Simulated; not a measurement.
# Co2Si: lattice vibrations and screening, part 2 of 3

Aim: for Co2Si, find the equilibrium cell, tighten the relaxation for response calculations and get the zone-centre modes.

DFT PBE, scalar-relativistic, plane waves, PAW. Earlier steps stand in the parts before.

### 4 A stricter relaxation, with the smearing for a metal

The response runs start from a cell at rest, found with their own mesh and filling of the bands.

Input file input.yaml:

```yaml
crystal:
  lattice:
    - [4.883225264, 0.0, 0.0]
    - [0.0, 3.7116201861, 0.0]
    - [0.0, 0.0, 7.0404167632]
  atoms:
    - { symbol: Co, position: [0.9637235695, 0.75, 0.2174232553], spin: 0.47 }
    - { symbol: Co, position: [0.0362764305, 0.25, 0.7825767447], spin: 0.47 }
    - { symbol: Co, position: [0.5362764305, 0.25, 0.7174232553], spin: 0.47 }
    - { symbol: Co, position: [0.4637235695, 0.75, 0.2825767447], spin: 0.47 }
    - { symbol: Co, position: [0.8267236869, 0.75, 0.5646458001], spin: 0.27 }
    - { symbol: Co, position: [0.1732763131, 0.25, 0.4353541999], spin: 0.27 }
    - { symbol: Co, position: [0.6732763131, 0.25, 0.0646458001], spin: 0.27 }
    - { symbol: Co, position: [0.3267236869, 0.75, 0.9353541999], spin: 0.27 }
    - { symbol: Si, position: [0.2973461868, 0.75, 0.6057020847] }
    - { symbol: Si, position: [0.7026538132, 0.25, 0.3942979153] }
    - { symbol: Si, position: [0.2026538132, 0.25, 0.1057020847] }
    - { symbol: Si, position: [0.7973461868, 0.75, 0.8942979153] }
basis:
  ecutwfc: 420
kpoints:
  mp_grid: { grid: [8, 10, 6] }
hamiltonian:
  xc: pbe
scf:
  occupations: { method: gaussian, width: 0.2 }
output:
  forces: true
  stress: true
  eigenvalues: true
  populations: true
magnetization:
  spin_polarized: true
relax:
  adjacent_minimum: "off"
  f_tol: 0.001
  max_steps: 60
  cell: { stress_tol: 0.01 }
```

Run with:

```
$ dft run input.yaml --threads 8 --pin off --max-ram 22528MiB --backend cpu --events-out ev --progress --plain --runs-dir out
```

What it wrote:

```text
Warning: RAYON_NUM_THREADS=8 ignored (pool sized by the plan → 8); use --threads N
Engine: dft, x86_64-unknown-linux-gnu
Pseudopotentials: kind: paw
Pseudopotential: Co, paw, valence charge 17, recommended cutoff 420 eV (normal), Co.paw
Pseudopotential: Si, paw, valence charge 4, recommended cutoff 420 eV (normal), Si.paw
Functional definition: PBE
  parameter kappa = 0.804
  parameter beta = 0.06672455060314922
  exchange = pbe_x(kappa = kappa, mu = beta*pi^2/3)
  correlation = pbe_c(beta = beta)
Crystal: 12 atoms, lattice volume = 127.605 Å³
Basis set: ecut = 420 eV, 2491 PW (Γ), exchange–correlation on 72×50×96 points (8 copies of the dense FFT grid, shifted against one another)
Bands: 93, of which v1, the nominal top of the filled ones, is band 76 counted from 1 (75 counted from 0)
Symmetry: 8 space group operations
Space group: Pnma (ITA 62), of the structure as read, at distance tolerance 5.0e-5 Å
Magnetic group: BNS 62.441 (UNI 539), of the structure as read, at distance tolerance 5.0e-5 Å
k-points: 120 of 480
Non-local potential: Co, projectors of the file, l = 0: 3, l = 1: 2, l = 2: 3, l = 3: 1
Non-local potential: Si, projectors of the file, l = 0: 2, l = 1: 2, l = 2: 2
PAW form: soft (Blöchl's): semilocal exchange-correlation on the pseudo side does not see the compensation charge
PAW one-centre angular grid: Co, 590 points (default); XC on 64 Gauss nodes
PAW one-centre angular grid: Si, 110 points (default); XC on 64 Gauss nodes
Initial density: superposition of atomic densities (chi_scale 0.1, normalization cell)
Starting moments: Σ|m| = 2.96 μB on 8 of 12 sites
Initial wavefunctions: pseudopotential atomic-orbital guess
Functional: x = pbe(κ = 0.804, μ = 0.2195149727645171), c = pbe(β = 0.06672455060314922)
SCF iter   1: F=—  HF=-43548.681083 eV  |F-HF|=—  |Δ(HF+E_count)|=         —  Δρ=5.73e-2 (↑5.01e-2 ↓5.73e-2)  dr2=7.99e0  dr2_m=3.32e-2  M=2.560 μB ∫|m|=2.924 μB  β_m=0.30  ethr=3.10e-3  ⟨swp⟩=5.1  Hψ=75791  notcnv=0
Mixer restart at iter 1: flushing history
preconditioner: auto → Kerker (q_TF=auto, 2.809 Å⁻¹)  [metal: Δε(μ)=0.001 eV  Ē_g=6.222 eV  σ=0.200 eV  W_gap=0.00  n_scr=52 (ndim 8)  ℏωp=30.8 eV  f_vac=0.000  D(μ)=13.39/eV (n_scr^D=190)]
spin=Collinear: Kerker preconditioning applied to the charge; magnetization (m = ρ↑ − ρ↓) channel mixes plain (no charge-response kernel on spin).
SCF iter   2: F=—  HF=-43546.890411 eV  |F-HF|=—  |Δ(HF+E_count)|=    1.79e0  Δρ=1.82e-2 (↑1.43e-2 ↓1.82e-2)  dr2=6.95e-1  dr2_m=3.27e-2  M=2.626 μB ∫|m|=3.024 μB  β_m=0.32  ethr=3.10e-3  ⟨swp⟩=2.0  Hψ=34814  notcnv=0  defer=1516
SCF iter   3: F=—  HF=-43551.071156 eV  |F-HF|=—  |Δ(HF+E_count)|=    4.18e0  Δρ=1.52e-2 (↑1.52e-2 ↓1.42e-2)  dr2=8.47e-1  dr2_m=1.94e-2  M=2.613 μB ∫|m|=3.051 μB  β_m=0.66  ethr=4.57e-4  ⟨swp⟩=2.0  Hψ=24161  notcnv=0  defer=1516
SCF iter   4: F=—  HF=-43557.552950 eV  |F-HF|=—  |Δ(HF+E_count)|=    6.48e0  Δρ=1.72e-2 (↑1.72e-2 ↓1.57e-2)  dr2=1.38e0  dr2_m=2.05e-3  M=2.546 μB ∫|m|=3.092 μB  β_m=0.83  ethr=4.57e-4  ⟨swp⟩=2.0  Hψ=35444  notcnv=0  defer=1516
SCF iter   5: F=—  HF=-43557.875589 eV  |F-HF|=—  |Δ(HF+E_count)|=   3.23e-1  Δρ=9.79e-3 (↑9.79e-3 ↓9.36e-3)  dr2=2.42e-1  dr2_m=1.27e-4  M=2.463 μB ∫|m|=3.059 μB  β_m=0.89  ethr=4.57e-4  ⟨swp⟩=2.0  Hψ=38679  notcnv=0  defer=1641
SCF iter   6: F=—  HF=-43557.909711 eV  |F-HF|=—  |Δ(HF+E_count)|=         —  Δρ=9.75e-3 (↑9.75e-3 ↓6.94e-3)  dr2=2.00e-1  dr2_m=2.53e-3  M=2.405 μB ∫|m|=2.996 μB  β_m=0.89  ethr=1.59e-4  ⟨swp⟩=2.0  Hψ=33283  notcnv=0  defer=1647
Mixer restart at iter 6: flushing history
SCF iter   7: F=—  HF=-43557.975645 eV  |F-HF|=—  |Δ(HF+E_count)|=   6.59e-2  Δρ=1.36e-2 (↑1.36e-2 ↓1.11e-2)  dr2=4.16e-1  dr2_m=2.49e-3  M=2.488 μB ∫|m|=3.071 μB  β_m=0.53  ethr=1.32e-4  ⟨swp⟩=2.0  Hψ=43105  notcnv=0  defer=1647
SCF iter   8: F=—  HF=-43557.903792 eV  |F-HF|=—  |Δ(HF+E_count)|=   7.19e-2  Δρ=2.80e-3 (↑2.80e-3 ↓2.47e-3)  dr2=1.66e-2  dr2_m=4.41e-5  M=2.445 μB ∫|m|=3.029 μB  β_m=0.74  ethr=1.32e-4  ⟨swp⟩=2.0  Hψ=36048  notcnv=0  defer=1655
SCF iter   9: F=—  HF=-43557.899079 eV  |F-HF|=—  |Δ(HF+E_count)|=   4.71e-3  Δρ=7.98e-4 (↑7.98e-4 ↓6.50e-4)  dr2=1.75e-3  dr2_m=1.70e-5  M=2.428 μB ∫|m|=3.012 μB  β_m=0.61  ethr=1.09e-5  ⟨swp⟩=2.0  Hψ=40267  notcnv=0  defer=1655
SCF iter  10: F=—  HF=-43557.898787 eV  |F-HF|=—  |Δ(HF+E_count)|=   2.92e-4  Δρ=3.87e-4 (↑3.11e-4 ↓3.87e-4)  dr2=2.53e-4  dr2_m=2.88e-6  M=2.429 μB ∫|m|=3.011 μB  β_m=0.77  ethr=1.15e-6  ⟨swp⟩=2.0  Hψ=31273  notcnv=0  defer=1655
SCF iter  11: F=—  HF=-43557.898854 eV  |F-HF|=—  |Δ(HF+E_count)|=   6.72e-5  Δρ=1.50e-4 (↑6.47e-5 ↓1.50e-4)  dr2=1.39e-5  dr2_m=6.43e-6  M=2.425 μB ∫|m|=3.007 μB  β_m=0.89  ethr=1.66e-7  ⟨swp⟩=2.0  Hψ=31102  notcnv=0  defer=1655
SCF iter  12: F=—  HF=-43557.898851 eV  |F-HF|=—  |Δ(HF+E_count)|=   3.18e-6  Δρ=1.29e-4 (↑1.29e-4 ↓9.06e-5)  dr2=2.79e-5  dr2_m=5.02e-6  M=2.420 μB ∫|m|=3.000 μB  β_m=0.89  ethr=9.16e-9  ⟨swp⟩=2.0  Hψ=40767  notcnv=0  defer=1655
SCF iter  13: F=—  HF=-43557.898847 eV  |F-HF|=—  |Δ(HF+E_count)|=   3.83e-6  Δρ=7.82e-5 (↑6.72e-5 ↓7.82e-5)  dr2=1.65e-5  dr2_m=1.10e-7  M=2.414 μB ∫|m|=2.992 μB  β_m=0.94  ethr=9.16e-9  ⟨swp⟩=2.0  Hψ=40593  notcnv=0  defer=1655
SCF iter  14: F=—  HF=-43557.898849 eV  |F-HF|=—  |Δ(HF+E_count)|=   1.68e-6  Δρ=5.39e-5 (↑4.81e-5 ↓5.39e-5)  dr2=8.05e-6  dr2_m=1.33e-8  M=2.415 μB ∫|m|=2.993 μB  β_m=0.97  ethr=9.16e-9  ⟨swp⟩=1.3  Hψ=22611  notcnv=0  defer=1655
SCF iter  15: F=—  HF=-43557.898849 eV  |F-HF|=—  |Δ(HF+E_count)|=   7.05e-8  Δρ=5.66e-6 (↑4.15e-6 ↓5.66e-6)  dr2=7.50e-8  dr2_m=5.52e-9  M=2.416 μB ∫|m|=2.994 μB  β_m=0.97  ethr=5.30e-9  ⟨swp⟩=2.0  Hψ=27859  notcnv=0  defer=1655
SCF iter  16: F=-43557.898849 eV  HF=-43557.898849 eV  |F-HF|=6.86e-8  |Δ(HF+E_count)|=   1.20e-9  Δρ=5.45e-6 (↑3.61e-6 ↓5.45e-6)  dr2=8.50e-8  dr2_m=1.21e-9  M=2.415 μB ∫|m|=2.994 μB  ethr=4.93e-11  ⟨swp⟩=7.9  Hψ=95295  notcnv=0
SCF 1 converged in 16 iterations: F = -43557.898849 eV  dr2 = 8.50e-8
relax step   1: F+E_penalty+E_count = -43557.89884889 eV  Δ(F+E_penalty+E_count) = +0.000e0 eV  max|allowed force component| = 8.027e-3 eV/Å  Δτ_max = 0.0000 Å  P = +0.136 GPa  Ω = 127.605 Å³  (16 SCF iters, dr2 threshold 1.00e-7 eV, accepted)
[... 17 lines left out ...]
relax step   2: F+E_penalty+E_count = -43557.89888855 eV  Δ(F+E_penalty+E_count) = -3.966e-5 eV  max|allowed force component| = 5.108e-3 eV/Å  Δτ_max = 0.0006 Å  P = +0.064 GPa  Ω = 127.646 Å³  energy of the carried Pulay correction = -3.082e-5 eV  (9 SCF iters, dr2 threshold 7.62e-8 eV, accepted)
[... 14 lines left out ...]
relax step   3: F+E_penalty+E_count = -43557.89890513 eV  Δ(F+E_penalty+E_count) = -1.659e-5 eV  max|allowed force component| = 2.090e-3 eV/Å  Δτ_max = 0.0011 Å  P = -0.004 GPa  Ω = 127.686 Å³  energy of the carried Pulay correction = -6.024e-5 eV  (9 SCF iters, dr2 threshold 2.06e-8 eV, accepted)
[... 15 lines left out ...]
relax step   4: F+E_penalty+E_count = -43557.89890790 eV  Δ(F+E_penalty+E_count) = -2.771e-6 eV  max|allowed force component| = 4.943e-4 eV/Å  Δτ_max = 0.0005 Å  P = -0.003 GPa  Ω = 127.685 Å³  energy of the carried Pulay correction = -6.007e-5 eV  (10 SCF iters, dr2 threshold 2.73e-10 eV, accepted)
[... 14 lines left out ...]
relax step   5: F+E_penalty+E_count = -43557.89897589 eV  Δ(F+E_penalty+E_count) = -6.798e-5 eV  max|allowed force component| = 4.959e-4 eV/Å  Δτ_max = 0.0000 Å  P = -0.002 GPa  Ω = 127.685 Å³  stress off target by 2.32e-3 GPa  SCF on the basis re-selected at this cell (its energy is not comparable with the rows above)  (10 SCF iters)
basis re-selected at this cell: Δ(F+E_penalty+E_count) = -6.798e-5 eV, ΔP = +0.001 GPa vs the last step (what re-selecting the basis moved, of the pressure what is left beyond the Pulay correction that the steps carried, after the strain that the cell walked since its last selection, with what the two solves' SCF thresholds leave and, on support functions, any second-order correction that the steps lacked; it is no measure of the basis error at this ecutwfc). This SCF's stress stands 2.32e-3 GPa from its target on what of the cell is left free (relax.cell.stress_tol is 1.00e-2 GPa) and its largest allowed force component is 4.96e-4 eV/Å (relax.f_tol is 1.00e-3 eV/Å): within both
SCF converged after 10 iterations
Magnetization: 2.4264 μB (77.2132 up, 74.7868 down)
Absolute magnetization: 3.0081 μB (∫|ρ↑−ρ↓|, with the PAW one-centre terms)
Spin contamination: 0.0495 ħ² per cell (⟨S²⟩ above its minimum at these occupations)
Per-site moments (μB) at R_I (Å): [(0.42293127283245835, 0.9606918233226608), (0.422931272832459, 0.9606918233226608), (0.42293127283245846, 0.9606918233226607), (0.4229312728324582, 0.9606918233226607), (0.2511461829773501, 0.9452904338900949), (0.25114618297735025, 0.9452904338900951), (0.25114618297735053, 0.9452904338900953), (0.25114618297735025, 0.9452904338900955), (-0.02048794463867661, 0.9452904338900951), (-0.02048794463867618, 0.9452904338900949), (-0.020487944638676456, 0.9452904338900955), (-0.020487944638676654, 0.9452904338900953)]
Free energy (F): -43557.898976 eV
Harris-Foulkes:  -43557.898976 eV  (|F-HF|=7.28e-12)
Internal energy: -43557.677209 eV  (E = F + TS)
E sigma→0 (E₀):  -43557.788093 eV
Entropy (-TS):   -0.221767 eV (-18.481 meV/atom)
Fermi energy:    17.556292 eV
--- Per-component energies (eV) ---
  E_band       = -1900.815210
  E_kinetic    = 3833.120285
  E_local      = -26124.530488  (includes V_loc(G=0)·N_el)
  E_nonlocal   = 3743.483511
  E_hartree    = 11217.747402
  E_xc         = -1507.387231
  E_vxc        = -1848.607564  (∫ρ·V_xc dr)
  E_paw        = -14182.829091  (= ΣΔE_a)
  E_vpaw       = -3939.776595  (= ΣTr[D̂ρ^β])
  E_aug_tail   = 0.000803  (compensation charges beyond the density's cutoff)
  E_ewald      = -20537.282402
  E_smearing   = -0.221767  (= −TS)
  E_closure    = 0.000000  (closes the sum)
  Σ components = -43557.898976   (vs F -43557.898976, Δ=0.00e0)
--- Forces (eV/Å), atoms counted from 1 ---
  atom   1  Co     0.00004663    -0.00000000    -0.00049592
  atom   2  Co    -0.00004663    -0.00000000     0.00049592
  atom   3  Co    -0.00004663    -0.00000000    -0.00049592
  atom   4  Co     0.00004663     0.00000000     0.00049592
  atom   5  Co     0.00025105    -0.00000000    -0.00041158
  atom   6  Co    -0.00025105     0.00000000     0.00041158
  atom   7  Co    -0.00025105     0.00000000    -0.00041158
  atom   8  Co     0.00025105     0.00000000     0.00041158
  atom   9  Si     0.00001108     0.00000000    -0.00027402
  atom  10  Si    -0.00001108     0.00000000     0.00027402
  atom  11  Si    -0.00001108     0.00000000    -0.00027402
  atom  12  Si     0.00001108     0.00000000     0.00027402
  max |Σ_I F_I| component: 6.94e-18 eV/Å
--- Stress (GPa, compression-positive) ---
       -0.002320       0.000000      -0.000000
        0.000000      -0.001238       0.000000
       -0.000000       0.000000      -0.002149
  P = ⅓ Tr σ = -0.0019 GPa (-0.019 kbar)
--- Band table (eV; the first three rows and the last of 240) ---
  k-point 0 ↑: bands = ["-77.4598", "-77.4579", "-77.4388", "-77.4387", "-77.3202", "-77.3183", "-77.3126", "-77.3126", "-40.9419", "-40.9332", "-40.7768", "-40.7753", "-40.7464", "-40.7401", "-40.7255", "-40.7148", "-40.7085", "-40.7039", "-40.6917", "-40.6915", "-40.6508", "-40.6378", "-40.6352", "-40.6351", "-40.6255", "-40.6239", "-40.6010", "-40.5938", "-40.5927", "-40.5863", "-40.5831", "-40.5705", "5.1967", "7.6522", "7.9699", "9.8564", "11.3973", "11.6343", "12.5491", "12.6916", "13.0081", "13.3408", "13.4173", "13.5687", "13.8077", "13.9141", "14.0215", "14.0804", "14.2732", "14.4761", "14.5941", "14.6953", "14.8990", "14.9025", "15.2299", "15.3464", "15.7089", "15.7282", "15.8167", "15.8989", "16.0028", "16.0417", "16.2097", "16.3347", "16.3927", "16.4252", "16.4375", "16.5965", "16.6899", "16.7079", "16.7614", "17.0529", "17.0578", "17.0698", "17.2042", "17.3029", "17.3982", "17.4399", "17.8499", "18.2437", "19.0802", "19.4547", "19.9351", "20.9127", "20.9289", "21.3797", "21.6453", "21.7824", "22.7592", "23.1196", "23.4475", "23.9196", "24.4416"]
[... 3 lines left out ...]
--- Relaxed structure (4 steps of the walk, 4 accepted, 1 SCFs on fresh bases) ---
  F+E_penalty+E_count = -43557.89897589 eV   max|allowed force component| = 4.959e-4 eV/Å   (the final SCF, on the basis selected at the relaxed cell)
  cell:  # Å, volume = 127.6855 Å³
    - [4.88513546444979, 2.8057398784241244e-34, 2.8246861388434724e-39]
    - [2.132574314455124e-34, 3.710447496325468, -6.877482834653715e-35]
    - [-1.68289813048362e-35, -1.3045608928157637e-34, 7.044311028422877]
  atoms:
    - { symbol: Co, position: [0.9633519500363659, 0.7499999999999999, 0.21741014334629274] }
    - { symbol: Co, position: [0.03664804996363414, 0.24999999999999994, 0.7825898566537073] }
    - { symbol: Co, position: [0.536648049963634, 0.24999999999999994, 0.7174101433462925] }
    - { symbol: Co, position: [0.46335195003636587, 0.7499999999999999, 0.28258985665370717] }
    - { symbol: Co, position: [0.8268862582720152, 0.7499999999999999, 0.5644563927281434] }
    - { symbol: Co, position: [0.17311374172798466, 0.24999999999999994, 0.4355436072718564] }
    - { symbol: Co, position: [0.6731137417279845, 0.24999999999999994, 0.0644563927281435] }
    - { symbol: Co, position: [0.3268862582720153, 0.7499999999999999, 0.9355436072718561] }
    - { symbol: Si, position: [0.2974384512009134, 0.7499999999999999, 0.6059393876087547] }
    - { symbol: Si, position: [0.7025615487990865, 0.24999999999999994, 0.39406061239124524] }
    - { symbol: Si, position: [0.20256154879908655, 0.24999999999999994, 0.10593938760875474] }
    - { symbol: Si, position: [0.7974384512009133, 0.7499999999999999, 0.8940606123912451] }
--- Löwdin populations: 12 sites ---
  site symbol       q [e]    m [muB]
     0     Co     16.6179     0.4262
     1     Co     16.6179     0.4262
     2     Co     16.6179     0.4262
     3     Co     16.6179     0.4262
     4     Co     16.6429     0.2500
     5     Co     16.6429     0.2500
     6     Co     16.6429     0.2500
     7     Co     16.6429     0.2500
     8     Si      4.3000    -0.0461
     9     Si      4.3000    -0.0461
    10     Si      4.3000    -0.0461
    11     Si      4.3000    -0.0461
  spilling = 0.011557 (of n_electrons = 152.000000)
```

Run time: 2.4 min. Hardware: 8 threads of an x86-64 CPU, shared host; peak memory 2.4 GiB.

The steps of the relaxation:

```
step  energy from step 1 (eV/cell)  largest force component (eV/Å)  pressure (GPa)  volume (Å³)
   1                        0.0000                          0.0080            0.14       127.61
   2                        0.0000                          0.0051            0.06       127.65
   3                       -0.0001                          0.0021            0.00       127.69
   4                       -0.0001                          0.0005            0.00       127.69
   5                       -0.0001                          0.0005            0.00       127.69
```

Step 1 is the start. Step 5 repeats the geometry before it on a plane-wave basis chosen anew for that cell, so its energy need not be comparable with the rows above.

|  | before | after | change |
| --- | --- | --- | --- |
| a (Å) | 4.883 | 4.885 | 0.0 % |
| b (Å) | 3.712 | 3.710 | 0.0 % |
| c (Å) | 7.040 | 7.044 | +0.1 % |
| volume (Å³/atom) | 10.63 | 10.64 | +0.1 % |
| shortest distance (Å) | 2.291 | 2.292 | 0.0 % |
| space group (0.01 Å) | Pnma | Pnma | same |

The run keeps the 8 symmetry operations of the start, so it could not have lowered the symmetry.

Site by site:

| atom | moment in the atom's sphere (μB) | Löwdin electrons |
| --- | --- | --- |
| Co1 | 0.42 | 16.62 |
| Co2 | 0.42 | 16.62 |
| Co3 | 0.42 | 16.62 |
| Co4 | 0.42 | 16.62 |
| Co5 | 0.25 | 16.64 |
| Co6 | 0.25 | 16.64 |
| Co7 | 0.25 | 16.64 |
| Co8 | 0.25 | 16.64 |
| Si9 | -0.02 | 4.30 |
| Si10 | -0.02 | 4.30 |
| Si11 | -0.02 | 4.30 |
| Si12 | -0.02 | 4.30 |

The Löwdin counts miss 1.76 of the 152 electrons, which the atomic orbitals do not span, so they are no charges.

[end of part 2 of 3]
